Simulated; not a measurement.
# CH6AlBSi: one molecule under many settings, part 2 of 2

Gaussian basis; the settings change from run to run. Earlier steps stand in the parts before.

### 7 HF/def2-SVP

This run has charge +1, multiplicity 2, a grid of angular degree 47, a point charge of -1.00 e beside it.

The input, in.yaml:

```yaml
crystal:
  periodic: [false, false, false]
  atoms:
    - {symbol: C, position_ang: [-0.968954, 0.478946, -0.764205]}
    - {symbol: Si, position_ang: [-0.510612, -0.856532, 0.516930]}
    - {symbol: B, position_ang: [0.991597, -0.593313, 1.576266]}
    - {symbol: Al, position_ang: [1.692604, 0.459405, 0.057077]}
    - {symbol: H, position_ang: [-1.256064, 0.024781, -1.715035]}
    - {symbol: H, position_ang: [-1.822068, 1.046973, -0.382322]}
    - {symbol: H, position_ang: [-0.213833, 1.247359, -1.000099]}
    - {symbol: H, position_ang: [-1.608631, -1.867201, 0.489177]}
    - {symbol: H, position_ang: [1.516491, -1.247970, 2.417739]}
    - {symbol: H, position_ang: [2.262372, 1.256352, -1.192628]}
basis:
  gaussian: {orbitals: def2-SVP, final_grid: {core_spheres: 20, valence_spheres: 16, degree: 47}, point_charges: [{charge: -1.00, position_ang: [4.775, 0.580, -0.205]}]}
total_charge: 1
magnetization: {spin_polarized: true, initial_magnetization: 1}
hamiltonian: {xc: {name: HF}}
output: {forces: true}
```

Run with:

```sh
dft run in.yaml --threads 2 --pin off --events-out ev --progress --plain --max-ram 4352MiB
```

The program printed, shortened:

```text
Functional definition: HF
  name "HF"
  cite "Fock, Z. Phys. 61, 126 (1930) doi:10.1007/BF01340294"
  parent pbe
[...]
927 factors; integrals over basis functions are off by at most 1.2e-3 eV
[...]
mean field -16231.43653242 eV, -596.4942905036 hartree, gradient 2.0e-5 eV, S^2 0.767166; 0 other end points of the search recorded, 0 dependent functions left out
[...]
reference -16231.43653242 eV, -596.4942905036 hartree; 22, 21 occupied and 72, 73 virtual orbitals, 927 factors
Total energy: -16231.43653242 eV, -596.4942905036 hartree
Atom 0 at    -0.968954     0.478946    -0.764205 Å, force     0.373624     0.270196     0.104344 eV/Å
Atom 1 at    -0.510612    -0.856532     0.516930 Å, force    -2.705727    -0.931780    -0.094715 eV/Å
Atom 2 at     0.991597    -0.593313     1.576266 Å, force     0.150439    -0.669888     0.907989 eV/Å
Atom 3 at     1.692604     0.459405     0.057077 Å, force     4.444425     1.820881    -1.646496 eV/Å
Atom 4 at    -1.256064     0.024781    -1.715035 Å, force    -0.010392    -0.028018     0.058833 eV/Å
Atom 5 at    -1.822068     1.046973    -0.382322 Å, force    -0.099889    -0.142645     0.038136 eV/Å
Atom 6 at    -0.213833     1.247359    -1.000099 Å, force    -0.259613    -0.176482    -0.043171 eV/Å
Atom 7 at    -1.608631    -1.867201     0.489177 Å, force     0.326143     0.078766    -0.056049 eV/Å
Atom 8 at     1.516491    -1.247970     2.417739 Å, force    -0.055228     0.197771     0.073608 eV/Å
Atom 9 at     2.262372     1.256352    -1.192628 Å, force    -0.644069    -0.259360     0.413949 eV/Å
Dipole moment:     0.804652     0.336255    -0.190905 e Å
```

Wall time 3 s (2 threads of Arm Neoverse V1, shared host).

Largest force 5.077 eV/Å, ⟨S²⟩ 0.767.

### 8 wB97X/ANO-RCC-VTZP

Options: a grid of angular degree 47.

in.yaml, as its differences from that of step 7:

```diff
@@ -14,6 +14,3 @@
 basis:
-  gaussian: {orbitals: def2-SVP, final_grid: {core_spheres: 20, valence_spheres: 16, degree: 47}, point_charges: [{charge: -1.00, position_ang: [4.775, 0.580, -0.205]}]}
-total_charge: 1
-magnetization: {spin_polarized: true, initial_magnetization: 1}
-hamiltonian: {xc: {name: HF}}
-output: {forces: true}
+  gaussian: {orbitals: ANO-RCC-VTZP, final_grid: {core_spheres: 20, valence_spheres: 16, degree: 47}}
+hamiltonian: {xc: {name: wB97X}}
```

Same command.

The program printed, shortened:

```text
Functional definition: wB97X
  name "wB97X"
  cite "Chai & Head-Gordon, J. Chem. Phys. 128, 084106 (2008) doi:10.1063/1.2834918"
  cite "Becke, J. Chem. Phys. 107, 8554 (1997) doi:10.1063/1.475007"
[...]
  # The coefficients of nought are those of the uniform gas.
[...]
      + exact_x_lr(omega)
[...]
      + integral(e_c_pw_opposite_spin*poly(b97_u_opposite, 1, cos1, cos2, cos3, cos4))
1559 factors; their error is unknown
430 factors; integrals over basis functions are off by at most 8.6e-6 eV
[...]
mean field -16313.17678101 eV, -599.4981892337 hartree, gradient 4.7e-5 eV, S^2 0.000000; 0 other end points of the search recorded, 0 dependent functions left out
reference -16313.17672957 eV, -599.4981873434 hartree; 22, 22 occupied and 190, 190 virtual orbitals, 1559 factors
Total energy: -16313.17672957 eV, -599.4981873434 hartree
Relativity: scalar
```

It took 19 s on 2 threads of Arm Neoverse V1, shared host; peak memory 0.63 GiB.

### 9 rPW86-PBE/aug-pcseg-2

This run has charge +1, multiplicity 2, atoms shaken by 0.15 Å, density fitting with cc-pVTZ-jkfit, D3(BJ) dispersion, relativity set to none.

The input, in.yaml:

```yaml
crystal:
  periodic: [false, false, false]
  atoms:
    - {symbol: C, position_ang: [-0.902866, 0.343082, -0.678710]}
    - {symbol: Si, position_ang: [-0.491050, -1.076836, 0.625399]}
    - {symbol: B, position_ang: [0.543096, -0.938292, 1.226020]}
    - {symbol: Al, position_ang: [1.811942, 0.519902, -0.201360]}
    - {symbol: H, position_ang: [-1.337831, -0.316414, -1.774810]}
    - {symbol: H, position_ang: [-1.841590, 0.987505, -0.178434]}
    - {symbol: H, position_ang: [-0.227256, 0.919277, -1.017639]}
    - {symbol: H, position_ang: [-1.308498, -1.877366, 0.416508]}
    - {symbol: H, position_ang: [1.184557, -1.316132, 2.403622]}
    - {symbol: H, position_ang: [2.323989, 1.250354, -0.993516]}
basis:
  gaussian: {orbitals: aug-pcseg-2, fitting: {mean_field: cc-pVTZ-jkfit}}
total_charge: 1
magnetization: {spin_polarized: true, initial_magnetization: 1}
hamiltonian: {xc: {name: rPW86-PBE}, dispersion: d3bj, pseudopotentials: {relativity: none}}
output: {forces: true}
```

Same command.

The program printed, shortened:

```text
Functional definition: rPW86-PBE
  name "rPW86-PBE"
  cite "Murray, Lee & Langreth, J. Chem. Theory Comput. 5, 2754 (2009) doi:10.1021/ct900365q"
  cite "Perdew, Burke & Ernzerhof, Phys. Rev. Lett. 77, 3865 (1996) doi:10.1103/PhysRevLett.77.3865"
  parent pbe
[...]
580 factors; integrals over basis functions are off by at most 8.1e-1 eV
[...]
mean field -16278.85882698 eV, -598.2370276849 hartree, gradient 4.4e-5 eV, S^2 0.756218; 1 other end points of the search recorded, 0 dependent functions left out
[...]
reference -16278.85897590 eV, -598.2370331573 hartree; 22, 21 occupied and 308, 309 virtual orbitals, 580 factors
Total energy: -16279.11805935 eV, -598.2465542986 hartree
Atom 0 at    -0.902866     0.343082    -0.678710 Å, force    -9.136885    -5.053702     1.043529 eV/Å
Atom 1 at    -0.491050    -1.076836     0.625399 Å, force   -43.625186     1.548097   -29.245756 eV/Å
Atom 2 at     0.543096    -0.938292     1.226020 Å, force    55.017144     7.005260    32.459335 eV/Å
Atom 3 at     1.811942     0.519902    -0.201360 Å, force    -5.956901    -8.816368     9.393082 eV/Å
Atom 4 at    -1.337831    -0.316414    -1.774810 Å, force     1.054804     1.909034     3.131074 eV/Å
Atom 5 at    -1.841590     0.987505    -0.178434 Å, force     2.350515    -1.402570    -1.654593 eV/Å
Atom 6 at    -0.227256     0.919277    -1.017639 Å, force     4.997344     4.835440    -2.538683 eV/Å
Atom 7 at    -1.308498    -1.877366     0.416508 Å, force    -8.857454    -8.457354    -2.290989 eV/Å
Atom 8 at     1.184557    -1.316132     2.403622 Å, force    -0.934624     1.137335    -2.307138 eV/Å
Atom 9 at     2.323989     1.250354    -0.993516 Å, force     5.091244     7.294829    -7.989861 eV/Å
Dipole moment:     0.524605     0.471325    -0.391785 e Å
```

Run time: 41 s. Hardware: 2 threads of Arm Neoverse V1, shared host; peak memory 0.83 GiB.

Largest force 64.262 eV/Å, ⟨S²⟩ 0.756.

### 10 B3LYP5/cc-pVTZ

Set apart from the defaults: charge -1, multiplicity 2, restricted open-shell orbitals, a grid of angular degree 23.

The input, in.yaml:

```yaml
crystal:
  periodic: [false, false, false]
  atoms:
    - {symbol: C, position_ang: [-0.968954, 0.478946, -0.764205]}
    - {symbol: Si, position_ang: [-0.510612, -0.856532, 0.516930]}
    - {symbol: B, position_ang: [0.991597, -0.593313, 1.576266]}
    - {symbol: Al, position_ang: [1.692604, 0.459405, 0.057077]}
    - {symbol: H, position_ang: [-1.256064, 0.024781, -1.715035]}
    - {symbol: H, position_ang: [-1.822068, 1.046973, -0.382322]}
    - {symbol: H, position_ang: [-0.213833, 1.247359, -1.000099]}
    - {symbol: H, position_ang: [-1.608631, -1.867201, 0.489177]}
    - {symbol: H, position_ang: [1.516491, -1.247970, 2.417739]}
    - {symbol: H, position_ang: [2.262372, 1.256352, -1.192628]}
basis:
  gaussian: {orbitals: cc-pVTZ, final_grid: {core_spheres: 8, valence_spheres: 7, degree: 23}}
total_charge: -1
magnetization: {spin_polarized: false, initial_magnetization: 1}
hamiltonian: {xc: {name: B3LYP5}}
```

The command is unchanged.

The program printed, shortened:

```text
Functional definition: B3LYP5
  name "B3LYP5"
  cite "Stephens, Devlin, Chabalowski & Frisch, J. Phys. Chem. 98, 11623 (1994) doi:10.1021/j100096a001"
  cite "Becke, Phys. Rev. A 38, 3098 (1988) doi:10.1103/PhysRevA.38.3098"
  cite "Lee, Yang & Parr, Phys. Rev. B 37, 785 (1988) doi:10.1103/PhysRevB.37.785"
  cite "Vosko, Wilk & Nusair, Can. J. Phys. 58, 1200 (1980) doi:10.1139/p80-159"
[...]
1305 factors; their error is unknown
[...]
mean field -16281.36749150 eV, -598.3292194055 hartree, gradient 2.0e-5 eV, S^2 0.750000; 9 other end points of the search recorded, 0 dependent functions left out
reference -16281.36775688 eV, -598.3292291579 hartree; 23, 22 occupied and 189, 190 virtual orbitals, 1305 factors
Total energy: -16281.36775688 eV, -598.3292291579 hartree
```

Run time: 19 s. Hardware: 2 threads of Arm Neoverse V1, shared host; peak memory 0.78 GiB.

### 11 The runs in one table

| level | charge | multiplicity | geometry | functions | energy (eV) | time |
| --- | --- | --- | --- | --- | --- | --- |
| RPA/6-31G | 0 | 1 | shaken | 56 | -16245.218 | 1.7 s |
| B2GP-PLYP/STO-3G | 1 | 2 | relaxed, point charge | 34 | -16070.753 | 1.4 s |
| SPW92/pcseg-2 | 0 | 1 | relaxed | 212 | -16206.206 | 16 s |
| r2SCAN50/def2-SVPD | 1 | 2 | shaken | 136 | -16266.777 | 8.5 s |
| wB97X/aug-pcseg-2 | 0 | 1 | relaxed | 330 | -16283.957 | 22 s |
| HF/def2-SVP | 1 | 2 | relaxed, point charge | 94 | -16231.437 | 3 s |
| wB97X/ANO-RCC-VTZP | 0 | 1 | relaxed | 212 | -16313.177 | 19 s |
| rPW86-PBE/aug-pcseg-2 | 1 | 2 | shaken | 330 | -16279.118 | 41 s |
| B3LYP5/cc-pVTZ | -1 | 2 | relaxed | 212 | -16281.368 | 19 s |

### 12 Summary of results

This closing draws on all 2 parts.

| quantity | value |
| --- | --- |
| runs | 9 |
| quickest | B2GP-PLYP/STO-3G, 1.4 s |
| slowest | rPW86-PBE/aug-pcseg-2, 41 s |
| spread of total energies, same state and geometry | 107.0 eV |

In words: Run time spans a factor of 30, from B2GP-PLYP/STO-3G to rPW86-PBE/aug-pcseg-2. The jobs differ in tasks and options as well as level. Total energies at one charge and spin differ by 107 eV between levels, so only differences within one level mean anything. Some of these runs are scalar-relativistic and others not, which shifts the totals of all-electron atoms past neon by eV; core potentials, where a basis has them, take the core out of the total altogether.
